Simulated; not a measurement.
# ZrNbN2 under changes of volume

One of the cells (11.635 Å³/atom); the others are scaled copies at fixed shape and fractional positions:

```xyz
4
Lattice="1.6116 0.9305 5.1727 -1.6116 0.9305 5.1727 0.0000 -1.8609 5.1727" Properties=species:S:1:pos:R:3 pbc="T T T"
Nb    0.0000    0.0000    0.0000
Zr    0.0000    0.0000    7.7591
N     0.0000    0.0000    3.8917
N     0.0000    0.0000   11.6264
```

The cell comes from a database or a generator and needn't be the stable form of this composition.

| Item | Value |
| --- | --- |
| Program | unnamed code |
| Functional | r2SCAN |
| Potentials or basis | built-in PAW |
| Cutoff | 500 eV (not typed: the program's choice for these potentials) |
| k mesh | 10 × 10 × 10 |
| Occupations | fermi-dirac, width 0.05 eV |
| Spin | no spin polarisation |

```csv
volume (Å³/atom),energy over the lowest point (meV/atom),pressure (GPa),largest force (eV/Å)
10.937,14.99,11.9,0.025
11.170,2.77,5.1,0.002
11.402,0.00,-1.1,0.028
11.635,5.72,-6.6,0.052
11.868,19.04,-11.6,0.075
12.100,39.18,-16.0,0.096
12.333,?,?,?
```

What does the run at 12.333 Å³/atom give?

Energy over the lowest point 65.44 meV/atom; pressure -20.0 GPa; largest force 0.117 eV/Å.

Worked out: A Birch-Murnaghan fit of order 3 (a polynomial in V^(-2/3)) to the other rows has its minimum at 11.36 Å³/atom with B0 = V·E''(V) = 290 GPa and B' = 4.2 at fixed shape and positions, which overstates the stiffness. It gives 65.56 meV/atom at 12.333 Å³/atom, against the run's 65.44, and -dE/dV = -20.1 GPa, against -20.0.

Energies are extrapolated to zero smearing.

Caveats: the PAW data sets come from PBE, with cores solved anew for the run's functional, which leaves a small shift of forces and pressure.

Run times: 7 timed runs behind this (r2SCAN single point; inputs of 4 atoms) took 6.3 to 11 s of wall time each (median 9 s), on 2 threads of Arm Neoverse V2. Launch command: `dft run input.yaml --threads 2 --pin off --max-ram 5632MiB --backend cpu --events-out ev --progress --plain --runs-dir out`. The hosts were shared with other jobs. The program was a development build.
